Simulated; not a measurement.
# B⁺ in [He] 2s2: an all-electron calculation

What are the levels of the boron ion B+, how large are its shells, and how does its energy divide?

Program: a radial shooting solver on a logarithmic mesh, Libxc functionals. Level of theory: scalar-relativistic Kohn-Sham, r2SCAN, spin-unpolarised, spherical densities, finite nucleus. These are calculated values, not measurements, unless marked.

## 1. The system

```
element            : boron (Z = 5)
charge             : +1
electrons          : 4
configuration      : [He] 2s2
nuclear rms radius : 2.406 fm
```

The outer shells:

B⁺
```
[He] core
2s [↑↓]
```

## 2. The calculation

The run's settings:

```text
Z 5
configuration [He] 2s2 2p0 3s0
relativity scalar-relativistic
functional r2scan,r2scan
spin unpolarised
nucleus finite rms 2.406 fm
c 137.035999084
```

**Question.** What will this run give?

The runs gave:

```
                        quantity                value
                    total energy    -24.32398 hartree
exchange-correlation share of it              14.68 %
                            −T/E               0.9975
          highest occupied level       2s, -19.732 eV
    most extended occupied level  2s, <r> = 1.79 bohr
 radius at density 0.001 e/bohr³            3.33 bohr
    maxima of the radial density                    2
         ionisation energy, NIST     25.155 (exp.) eV
```

2 principal shells are occupied and 2 maxima appear in the radial density. Minus the highest eigenvalue, 19.732 eV, is 78 % of the tabulated ionisation energy (25.155 eV); the potential of a semilocal functional falls off too fast, so its top eigenvalue is too shallow. 

**Sources of the measured values.**

NIST reports: ionisation energy of B⁺ 25.1548 eV.

The run behind this needed 0.05 s on one thread (processor not recorded).
